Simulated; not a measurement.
# K2TcCl6: densities and their differences, part 2 of 2

For K2TcCl6 at its listed geometry, this session asks how the density differs from that of free atoms, which states sit where, how charge passes between sublattices and where a hole goes.

DFT r2SCAN, scalar-relativistic, plane waves, PAW. The steps go on from the part before.

### 7 Removing 0.5 electron a cell

A uniform background keeps the cell neutral, and the atoms stay fixed.

input.yaml

```yaml
crystal:
  lattice:
    - [0.0, 4.9127485967, 4.9127485967]
    - [4.9127485967, 0.0, 4.9127485967]
    - [4.9127485967, 4.9127485967, 0.0]
  atoms:
    - { symbol: K, position: [0.75, 0.75, 0.75] }
    - { symbol: K, position: [0.25, 0.25, 0.25] }
    - { symbol: Tc, position: [0.0, 0.0, 0.0], spin: 2.07 }
    - { symbol: Cl, position: [0.75980877, 0.24019123, 0.75980877], spin: 0.05 }
    - { symbol: Cl, position: [0.24019123, 0.24019123, 0.75980877], spin: 0.05 }
    - { symbol: Cl, position: [0.75980877, 0.75980877, 0.24019123], spin: 0.05 }
    - { symbol: Cl, position: [0.24019123, 0.75980877, 0.24019123], spin: 0.05 }
    - { symbol: Cl, position: [0.24019123, 0.75980877, 0.75980877], spin: 0.05 }
    - { symbol: Cl, position: [0.75980877, 0.24019123, 0.24019123], spin: 0.05 }
magnetization:
  spin_polarized: true
total_charge: 0.5
basis:
  ecutwfc: 600
  fft_grid_basis: typed
kpoints:
  mp_grid: { grid: [6, 6, 6] }
hamiltonian:
  xc: r2scan
  pseudopotentials: { kind: paw }
scf:
  occupations: { method: gaussian, width: 0.05 }
output:
  forces: true
  stress: true
  eigenvalues: true
  bader: true
  write_density: true
  volumetric_format: npy
  populations: true
```

Started as:

```sh
$ dft run input.yaml --threads 2 --pin off --max-ram 4096MiB --backend cpu --events-out ev --progress --plain --runs-dir out
```

The log of the run:

```text
Warning: RAYON_NUM_THREADS=2 ignored (pool sized by the plan → 2); use --threads N
Engine: dft, aarch64-unknown-linux-gnu
Pseudopotentials: kind: paw
Pseudopotential: K, paw, valence charge 9, recommended cutoff 500 eV (meta_gga), K.paw
Pseudopotential: Tc, paw, valence charge 15, recommended cutoff 500 eV (normal), Tc.paw
Pseudopotential: Cl, paw, valence charge 7, recommended cutoff 500 eV (meta_gga), Cl.paw
Functional definition: r2SCAN
  parameter k0 = 0.174
  parameter k1 = 0.065
  parameter a1 = 4.9479
  exchange = r2scan_x(k0 = k0, k1 = k1, a1 = a1)
  correlation = r2scan_c
Crystal: 9 atoms, lattice volume = 237.139 Å³
Basis set: ecut = 600 eV, 7823 PW (Γ), exchange–correlation on 240×240×240 points (64 copies of the dense FFT grid, shifted against one another)
Bands: 48, of which v1, the nominal top of the filled ones, is band 37 counted from 1 (36 counted from 0)
Symmetry: 48 space group operations
Space group: Fm-3m (ITA 225), of the structure as read, at distance tolerance 6.2e-5 Å
Magnetic group: BNS 225.116 (UNI 1618), of the structure as read, at distance tolerance 6.2e-5 Å
k-points: 16 of 216
Non-local potential: K, projectors of the file, l = 0: 3, l = 1: 2, l = 2: 2
Non-local potential: Tc, projectors of the file, l = 0: 3, l = 1: 3, l = 2: 2, l = 3: 2
Non-local potential: Cl, projectors of the file, l = 0: 2, l = 1: 2, l = 2: 2
PAW form: soft (Blöchl's): semilocal exchange-correlation on the pseudo side does not see the compensation charge
PAW frozen core: K, regenerated for the run's functional (the file was generated under x = pbe(κ = 0.804, μ = 0.2195149727645171), c = pbe(β = 0.06672455060314922))
PAW frozen core: Tc, regenerated for the run's functional (the file was generated under x = pbe(κ = 0.804, μ = 0.2195149727645171), c = pbe(β = 0.06672455060314922))
PAW frozen core: Cl, regenerated for the run's functional (the file was generated under x = pbe(κ = 0.804, μ = 0.2195149727645171), c = pbe(β = 0.06672455060314922))
PAW one-centre angular grid: K, 302 points (default); XC on 160 Gauss nodes
PAW one-centre angular grid: Tc, 590 points (default); XC on 160 Gauss nodes
PAW one-centre angular grid: Cl, 302 points (default); XC on 160 Gauss nodes
Initial density: superposition of atomic densities (chi_scale 0.1, normalization cell, long waves kept (reshape's long-wave potential 0.01 eV rms))
Starting moments: Σ|m| = 2.37 μB on 7 of 9 sites
Initial wavefunctions: pseudopotential atomic-orbital guess
Functional: x = r2scan, c = r2scan; τ floored in thin density (d = 2e-4 eV/Å³)
SCF iter   1: F=—  HF=-15015.798496 eV  |F-HF|=—  |Δ(HF+E_count)|=         —  Δρ=3.47e-2 (↑3.47e-2 ↓3.08e-2)  dr2=2.08e1  dr2_τ=3.14e-1  dr2_m=1.81e-1  M=2.674 μB ∫|m|=2.794 μB  β_m=1.00  ethr=3.10e-3  ⟨swp⟩=10.5  Hψ=7661  notcnv=0  defer=15
Mixer restart at iter 1: flushing history
preconditioner: auto → Kerker (q_TF=auto, 2.249 Å⁻¹)  [metal: Δε(μ)=0.013 eV  Ē_g=12.274 eV  σ=0.050 eV  W_gap=0.14  n_scr=58 (ndim 8)  ℏωp=19.1 eV  f_vac=0.004  D(μ)=8.55/eV (n_scr^D=58)]
spin=Collinear: Kerker preconditioning applied to the charge; magnetization (m = ρ↑ − ρ↓) channel mixes plain (no charge-response kernel on spin).
SCF iter   2: F=—  HF=-15013.501654 eV  |F-HF|=—  |Δ(HF+E_count)|=    2.30e0  Δρ=2.00e-2 (↑2.00e-2 ↓1.87e-2)  dr2=8.64e0  dr2_τ=5.22e-2  dr2_m=1.97e-2  M=2.754 μB ∫|m|=2.924 μB  β_m=1.00  ethr=3.10e-3  ⟨swp⟩=3.1  Hψ=3313  notcnv=0  defer=161  κ⁻¹=1.0e0(r=1)
SCF iter   3: F=—  HF=-15011.525826 eV  |F-HF|=—  |Δ(HF+E_count)|=    1.98e0  Δρ=8.93e-3 (↑8.93e-3 ↓8.36e-3)  dr2=1.68e0  dr2_τ=6.57e-3  dr2_m=1.97e-2  M=2.500 μB ∫|m|=2.772 μB  β_m=1.00  ethr=3.10e-3  ⟨swp⟩=3.2  Hψ=3217  notcnv=0  defer=172  κ⁻¹=5.7e-2(r=2)
SCF iter   4: F=—  HF=-15011.759584 eV  |F-HF|=—  |Δ(HF+E_count)|=   2.34e-1  Δρ=6.79e-3 (↑6.02e-3 ↓6.79e-3)  dr2=1.04e0  dr2_τ=2.85e-3  dr2_m=1.50e-3  M=2.500 μB ∫|m|=2.771 μB  β_m=0.40  ethr=2.26e-3  ⟨swp⟩=2.3  Hψ=1880  notcnv=0  defer=171  κ⁻¹=1.1e-2(r=3)
SCF iter   5: F=—  HF=-15011.912531 eV  |F-HF|=—  |Δ(HF+E_count)|=   1.53e-1  Δρ=6.45e-3 (↑6.45e-3 ↓6.32e-3)  dr2=3.65e-1  dr2_τ=2.55e-3  dr2_m=6.20e-2  M=2.500 μB ∫|m|=2.795 μB  β_m=1.00  ethr=1.40e-3  ⟨swp⟩=3.0  Hψ=3021  notcnv=0  defer=171  κ⁻¹=1.1e-3(r=4)
SCF iter   6: F=—  HF=-15011.850130 eV  |F-HF|=—  |Δ(HF+E_count)|=   6.24e-2  Δρ=2.74e-3 (↑2.45e-3 ↓2.74e-3)  dr2=1.23e-1  dr2_τ=1.93e-3  dr2_m=1.62e-3  M=2.500 μB ∫|m|=2.822 μB  β_m=1.00  ethr=4.90e-4  ⟨swp⟩=3.3  Hψ=3129  notcnv=0  defer=168  κ⁻¹=5.2e-4(r=5)
SCF iter   7: F=—  HF=-15011.834932 eV  |F-HF|=—  |Δ(HF+E_count)|=         —  Δρ=2.11e-3 (↑1.69e-3 ↓2.11e-3)  dr2=5.65e-2  dr2_τ=7.55e-4  dr2_m=6.54e-4  M=2.500 μB ∫|m|=2.812 μB  β_m=1.00  ethr=1.66e-4  ⟨swp⟩=2.8  Hψ=2488  notcnv=0  defer=169
Mixer restart at iter 7: flushing history
SCF iter   8: F=—  HF=-15011.859501 eV  |F-HF|=—  |Δ(HF+E_count)|=   2.46e-2  Δρ=1.55e-3 (↑1.41e-3 ↓1.55e-3)  dr2=4.35e-2  dr2_τ=3.33e-4  dr2_m=6.00e-5  M=2.500 μB ∫|m|=2.807 μB  β_m=1.00  ethr=7.59e-5  ⟨swp⟩=1.5  Hψ=1584  notcnv=0  defer=169  κ⁻¹=1.0e0(r=1)
SCF iter   9: F=—  HF=-15011.888597 eV  |F-HF|=—  |Δ(HF+E_count)|=   2.91e-2  Δρ=8.16e-4 (↑8.16e-4 ↓7.05e-4)  dr2=2.03e-2  dr2_τ=9.94e-5  dr2_m=3.56e-5  M=2.500 μB ∫|m|=2.807 μB  β_m=1.00  ethr=5.84e-5  ⟨swp⟩=2.0  Hψ=2870  notcnv=0  defer=169  κ⁻¹=2.9e-2(r=2)
SCF iter  10: F=—  HF=-15011.885297 eV  |F-HF|=—  |Δ(HF+E_count)|=   3.30e-3  Δρ=5.36e-4 (↑5.17e-4 ↓5.36e-4)  dr2=7.64e-3  dr2_τ=4.70e-5  dr2_m=6.26e-6  M=2.500 μB ∫|m|=2.824 μB  β_m=1.00  ethr=2.73e-5  ⟨swp⟩=2.3  Hψ=2397  notcnv=0  defer=169  κ⁻¹=7.3e-3(r=3)
SCF iter  11: F=—  HF=-15011.885911 eV  |F-HF|=—  |Δ(HF+E_count)|=   6.15e-4  Δρ=4.11e-4 (↑4.11e-4 ↓3.51e-4)  dr2=3.45e-3  dr2_τ=1.29e-5  dr2_m=8.78e-6  M=2.500 μB ∫|m|=2.826 μB  β_m=1.00  ethr=1.03e-5  ⟨swp⟩=1.2  Hψ=1729  notcnv=0  defer=169  κ⁻¹=4.6e-3(r=4)
SCF iter  12: F=—  HF=-15011.887378 eV  |F-HF|=—  |Δ(HF+E_count)|=   1.47e-3  Δρ=2.57e-4 (↑1.88e-4 ↓2.57e-4)  dr2=6.97e-4  dr2_τ=8.09e-6  dr2_m=1.93e-5  M=2.500 μB ∫|m|=2.813 μB  β_m=1.00  ethr=4.64e-6  ⟨swp⟩=2.2  Hψ=2440  notcnv=0  defer=169  κ⁻¹=3.4e-3(r=5)
SCF iter  13: F=—  HF=-15011.887347 eV  |F-HF|=—  |Δ(HF+E_count)|=   3.02e-5  Δρ=1.43e-4 (↑1.31e-4 ↓1.43e-4)  dr2=9.15e-5  dr2_τ=4.78e-6  dr2_m=1.10e-5  M=2.500 μB ∫|m|=2.810 μB  β_m=1.00  ethr=9.35e-7  ⟨swp⟩=2.8  Hψ=2590  notcnv=0  defer=167  κ⁻¹=9.7e-4(r=6)
SCF iter  14: F=—  HF=-15011.887362 eV  |F-HF|=—  |Δ(HF+E_count)|=   1.44e-5  Δρ=6.30e-5 (↑6.30e-5 ↓6.09e-5)  dr2=2.39e-5  dr2_τ=7.46e-7  dr2_m=8.97e-7  M=2.500 μB ∫|m|=2.816 μB  β_m=1.00  ethr=1.23e-7  ⟨swp⟩=2.6  Hψ=2925  notcnv=0  defer=165  κ⁻¹=3.6e-4(r=7)
SCF iter  15: F=—  HF=-15011.887380 eV  |F-HF|=—  |Δ(HF+E_count)|=   1.80e-5  Δρ=3.64e-5 (↑2.36e-5 ↓3.64e-5)  dr2=4.61e-6  dr2_τ=3.09e-7  dr2_m=9.02e-7  M=2.500 μB ∫|m|=2.819 μB  β_m=1.00  ethr=3.21e-8  ⟨swp⟩=2.0  Hψ=2525  notcnv=0  defer=165  κ⁻¹=6.3e-5(r=8)
SCF iter  16: F=—  HF=-15011.887383 eV  |F-HF|=—  |Δ(HF+E_count)|=   2.85e-6  Δρ=1.85e-5 (↑1.46e-5 ↓1.85e-5)  dr2=1.42e-6  dr2_τ=7.62e-8  dr2_m=2.93e-7  M=2.500 μB ∫|m|=2.818 μB  β_m=1.00  ethr=6.19e-9  ⟨swp⟩=2.5  Hψ=2471  notcnv=0  defer=165  κ⁻¹=2.5e-5(r=8)
SCF iter  17: F=—  HF=-15011.887386 eV  |F-HF|=—  |Δ(HF+E_count)|=   2.92e-6  Δρ=6.59e-6 (↑6.59e-6 ↓6.15e-6)  dr2=4.68e-7  dr2_τ=5.73e-9  dr2_m=8.89e-9  M=2.500 μB ∫|m|=2.816 μB  β_m=1.00  ethr=1.91e-9  ⟨swp⟩=2.1  Hψ=2735  notcnv=0  defer=165  κ⁻¹=7.3e-6(r=8)
SCF iter  18: F=—  HF=-15011.887385 eV  |F-HF|=—  |Δ(HF+E_count)|=   3.84e-7  Δρ=3.89e-6 (↑3.89e-6 ↓3.89e-6)  dr2=2.00e-7  dr2_τ=2.15e-9  dr2_m=8.85e-9  M=2.500 μB ∫|m|=2.817 μB  β_m=1.00  ethr=6.28e-10  ⟨swp⟩=2.0  Hψ=2556  notcnv=0  defer=165  κ⁻¹=1.1e-5(r=8)
SCF iter  19: F=—  HF=-15011.887385 eV  |F-HF|=—  |Δ(HF+E_count)|=   8.06e-8  Δρ=2.92e-6 (↑2.60e-6 ↓2.92e-6)  dr2=4.11e-8  dr2_τ=3.05e-9  dr2_m=9.96e-9  M=2.500 μB ∫|m|=2.817 μB  β_m=1.00  ethr=1.34e-10  ⟨swp⟩=15.6  Hψ=9501  notcnv=0  κ⁻¹=2.6e-6(r=8)
SCF iter  20: F=-15011.887385 eV  HF=-15011.887385 eV  |F-HF|=5.17e-9  |Δ(HF+E_count)|=   7.02e-9  Δρ=2.22e-6 (↑2.22e-6 ↓1.78e-6)  dr2=1.73e-8  dr2_τ=1.53e-9  dr2_m=4.13e-9  M=2.500 μB ∫|m|=2.817 μB  ethr=5.52e-11  ⟨swp⟩=3.2  Hψ=3944  notcnv=0
SCF 1 converged in 20 iterations: F = -15011.887385 eV  dr2 = 1.73e-8
this state was not tested for a lower state beside it, because the mixer in use, unlike msr1, does not test its closes by its own steps (another_mixer; see scf.mixing.algorithm and scf.lower_state_search)
SCF converged after 20 iterations
Magnetization: 2.5000 μB (38.5000 up, 36.0000 down)
Absolute magnetization: 2.8138 μB (∫|ρ↑−ρ↓|, with the PAW one-centre terms)
Spin contamination: 0.0632 ħ² per cell (⟨S²⟩ above its minimum at these occupations)
Per-site moments (μB) at R_I (Å): [(0.0037281714529950917, 1.4335094766937728), (0.0037281714529950804, 1.4335094766937728), (1.8192768490895956, 0.9734992807007711), (0.02534222312119026, 0.9734992807007711), (0.025342223121190496, 0.9734992807007713), (0.02534222312119047, 0.9734992807007711), (0.025342223121190263, 0.9734992807007713), (0.02534222312119047, 0.9734992807007711), (0.025342223121190513, 0.9734992807007713)]
Free energy (F): -15011.887385 eV
Harris-Foulkes:  -15011.887385 eV  (|F-HF|=5.17e-9)
Internal energy: -15011.880545 eV  (E = F + TS)
E sigma→0 (E₀):  -15011.883965 eV
Entropy (-TS):   -0.006840 eV (-0.760 meV/atom)
Fermi energy:    2.571414 eV
--- Per-component energies (eV) ---
  E_band       = -701.006831
  E_kinetic    = 2081.451505
  E_local      = -5301.005640  (includes V_loc(G=0)·N_el)
  E_nonlocal   = 479.810265
  E_hartree    = 1796.833445
  E_xc         = -1119.739225
  E_vxc        = -1501.688609  (∫ρ·V_xc dr)
  E_paw        = -8868.445222  (= ΣΔE_a)
  E_vpaw       = -139.870847  (= ΣTr[D̂ρ^β])
  E_aug_tail   = 0.000104  (compensation charges beyond the density's cutoff)
  E_vtau       = 86.627504  (kinetic-family band-sum trace: ∫τ·v_τ [+ j·A + Jᵃ·Aᵃ] dr)
  E_ewald      = -4079.331424
  E_core_change = -1.454353  (= ΣΔE_core)
  E_smearing   = -0.006840  (= −TS)
  E_closure    = -0.000000  (closes the sum)
  E_deformation_potential = 5.443868  (in the stress; not in F)
  Σ components = -15011.887385   (vs F -15011.887385, Δ=0.00e0)
--- Forces (eV/Å), atoms counted from 1 ---
  atom   1  K      0.00000000     0.00000000    -0.00000000
  atom   2  K      0.00000000    -0.00000000    -0.00000000
  atom   3  Tc     0.00000000     0.00000000    -0.00000000
  atom   4  Cl    -0.00000000     0.23563264     0.00000000
  atom   5  Cl     0.00000000    -0.00000000    -0.23563264
  atom   6  Cl    -0.00000000    -0.00000000     0.23563264
  atom   7  Cl     0.00000000    -0.23563264    -0.00000000
  atom   8  Cl     0.23563264     0.00000000     0.00000000
  atom   9  Cl    -0.23563264    -0.00000000     0.00000000
  max |Σ_I F_I| component: 1.04e-17 eV/Å
--- Stress (GPa, compression-positive) ---
       -0.274261      -0.000000       0.000000
        0.000000      -0.274261       0.000000
       -0.000000      -0.000000      -0.274261
  P = ⅓ Tr σ = -0.2743 GPa (-2.743 kbar)
--- Band table (eV; the first three rows and the last of 32) ---
  k-point 0 ↑: bands = ["-67.7284", "-39.0370", "-39.0370", "-39.0370", "-26.4313", "-26.4288", "-12.3829", "-11.6080", "-11.6080", "-11.6080", "-11.5991", "-11.5991", "-9.1739", "-9.1739", "-9.1739", "-9.1484", "-9.1484", "-9.1484", "-1.9342", "-1.3850", "-1.3850", "-1.3850", "-1.3611", "-1.3611", "-0.4383", "-0.4383", "-0.4383", "1.2532", "1.2532", "1.2532", "1.7420", "1.7420", "1.7420", "2.0739", "2.0739", "2.0739", "2.1014", "2.1014", "2.1014", "6.1296", "6.1296", "8.6564", "9.8061", "10.0394", "10.0394", "10.2416", "10.9120", "10.9120"]
  k-point 1 ↑: bands = ["-67.7284", "-39.0370", "-39.0370", "-39.0370", "-26.4311", "-26.4290", "-12.3569", "-11.6526", "-11.6395", "-11.6395", "-11.5704", "-11.5704", "-9.1690", "-9.1690", "-9.1598", "-9.1468", "-9.1468", "-9.1407", "-1.8309", "-1.4406", "-1.4406", "-1.3744", "-1.3471", "-1.3471", "-0.4883", "-0.2915", "-0.2915", "1.1130", "1.1130", "1.2964", "1.4332", "1.7020", "1.7020", "2.0049", "2.0049", "2.0452", "2.1725", "2.1919", "2.1919", "6.0484", "6.0484", "8.9266", "10.0092", "10.2380", "10.2380", "10.5051", "11.0144", "11.1625"]
  k-point 2 ↑: bands = ["-67.7284", "-39.0370", "-39.0370", "-39.0370", "-26.4306", "-26.4294", "-12.2936", "-11.7522", "-11.6672", "-11.6672", "-11.5484", "-11.5484", "-9.1580", "-9.1580", "-9.1446", "-9.1446", "-9.1326", "-9.1253", "-1.6382", "-1.5588", "-1.5588", "-1.2766", "-1.2649", "-1.2649", "-0.6047", "-0.0229", "-0.0229", "0.8808", "0.8808", "0.9183", "1.4098", "1.6793", "1.6793", "1.7811", "1.7811", "1.9064", "2.2351", "2.3312", "2.3312", "5.9026", "5.9026", "9.6010", "10.4073", "10.7554", "10.7554", "11.0855", "11.4045", "11.5988"]
  k-point 15 ↓: bands = ["-65.7647", "-36.8751", "-36.8751", "-36.8750", "-26.4278", "-26.4274", "-12.1764", "-11.7899", "-11.5993", "-11.5981", "-11.5937", "-11.5211", "-9.1389", "-9.1368", "-9.1359", "-9.1295", "-9.1200", "-9.1074", "-1.6327", "-1.2021", "-0.9526", "-0.7071", "-0.4124", "-0.2024", "-0.0819", "-0.0412", "0.0792", "0.8778", "0.9355", "1.0526", "1.0995", "1.3728", "1.4157", "1.4592", "1.6634", "2.0291", "4.3496", "4.5879", "4.7013", "6.0134", "6.6125", "10.9669", "11.0614", "11.5079", "11.7451", "11.7652", "11.8839", "12.1717"]
--- Löwdin populations: 9 sites ---
  site symbol       q [e]    m [muB]
     0      K      8.2364     0.0095
     1      K      8.2364     0.0095
     2     Tc     13.7844     2.2292
     3     Cl      7.3304     0.0390
     4     Cl      7.3304     0.0390
     5     Cl      7.3304     0.0390
     6     Cl      7.3304     0.0390
     7     Cl      7.3304     0.0390
     8     Cl      7.3304     0.0390
  spilling = 0.003499 (of n_electrons = 74.500000)
--- Bader charges: 9 sites ---
  site symbol  charge [e]  shift [e]    m [muB]
     0      K      0.9017     0.0000     0.0059
     1      K      0.9017     0.0000     0.0059
     2     Tc      1.7943     0.0005     2.1579
     3     Cl     -0.5163     0.0001     0.0550
     4     Cl     -0.5163     0.0001     0.0550
     5     Cl     -0.5163     0.0001     0.0550
     6     Cl     -0.5163     0.0001     0.0550
     7     Cl     -0.5163     0.0001     0.0550
     8     Cl     -0.5163     0.0001     0.0550
  estimated error of the sums over rays = 6.7e-5 e
```

Run time: 3 min. Hardware: 2 threads of Arm Neoverse N1, shared host; peak memory 1.8 GiB.

Change of density for each electron removed.

Density after less before, for each carrier, in a lattice plane of the grid's cell (edges 6.95 and 6.95 Å, at 0.240 of the third edge), which holds K and Cl.

Values in 10⁻³ per Å³, 12 rows by 12 columns:
```
  0.54  -2.06 -10.03 -10.60  -4.62  -1.72  -3.89  -9.95 -10.72  -3.19   0.89  -4.75
  0.66  -2.33 -11.45 -13.82 -12.11  -3.55  -2.95 -10.85 -15.37 -10.01  -4.10   0.89
  0.02  -2.24 -10.87   1.52 -12.43  -7.34  -2.24  -6.29 -12.95   0.29 -10.01  -3.19
 -2.92  -2.59  -9.52 -15.24 -13.40  -9.23  -2.72  -2.45  -8.28 -12.95 -15.37 -10.72
 -4.50  -2.09  -4.08  -9.42 -11.12  -6.83  -2.65  -1.40  -2.45  -6.29 -10.85  -9.95
 -2.87  -1.30  -1.20  -2.65  -3.87  -3.10  -2.20  -2.65  -2.72  -2.24  -2.95  -3.89
 -1.07  -0.32  -0.14  -0.30  -0.97  -1.59  -3.10  -6.83  -9.23  -7.34  -3.55  -1.72
 -1.21  -0.27  -3.98  -4.34  -0.54  -0.97  -3.87 -11.12 -13.40 -12.43 -12.11  -4.62
 -3.15  -0.44  -3.48  -4.70  -4.34  -0.30  -2.65  -9.42 -15.24   1.52 -13.82 -10.60
 -4.48  -1.41  -0.19  -3.48  -3.98  -0.14  -1.20  -4.08  -9.52 -10.87 -11.45 -10.03
 -2.54  -2.12  -1.41  -0.44  -0.27  -0.32  -1.30  -2.09  -2.59  -2.24  -2.33  -2.06
  0.29  -2.54  -4.48  -3.15  -1.21  -1.07  -2.87  -4.50  -2.92   0.02   0.66   0.54
```
Columns run along the first of these edges and rows up along the second, over one cell in 12 and 12 even steps from the bottom left corner. Atoms in the plane (fractional): K at (0.25, 0.25), Cl at (0.76, 0.76), Cl at (0.24, 0.76), Cl at (0.76, 0.24).

Describe the change of density.

- In space (atomic cells sized by Bader volumes, not orbital character) the change of density that the hole brings, screening included, divides as Cl about 80 %, Tc about 10 % and K little; this need not match the band edge's orbital character.
- Outside the cores it is densest at the edge of the Tc core regions.
- The cell's moment goes from 3.00 to 2.50 μB.

### 8 Outcome

What follows sums up all 2 parts.

| quantity | value |
| --- | --- |
| gap on the mesh | 1.91 eV |
| pressure | 0.1 GPa |
| Bader charges | K +0.89, Tc +1.72, Cl -0.58 e |
| moment | 3.00 μB/cell |
| the top of the valence band | Cl 3p (55 %) and Tc 4d (45 %) |
| the bottom of the conduction band | Tc 4d (80 %) and Cl 3p (20 %) |

**Reading.** Cl–Tc (2.36 Å): Δρ is +0.08 e/Å³ at the midpoint. Cl–K (3.48 Å): Δρ is about zero at the midpoint, with little build-up between the atoms. In space (atomic cells sized by Bader volumes, not orbital character) the change of density that the hole brings, screening included, divides as Cl about 80 %, Tc about 10 % and K little; this need not match the band edge's orbital character.

These are semilocal Kohn-Sham gaps, which aren't the measured quantity. Such gaps usually fall short of the measured ones. In a charged cell the pressure and stress hold a term of the neutralising background, so they aren't those of the solid.
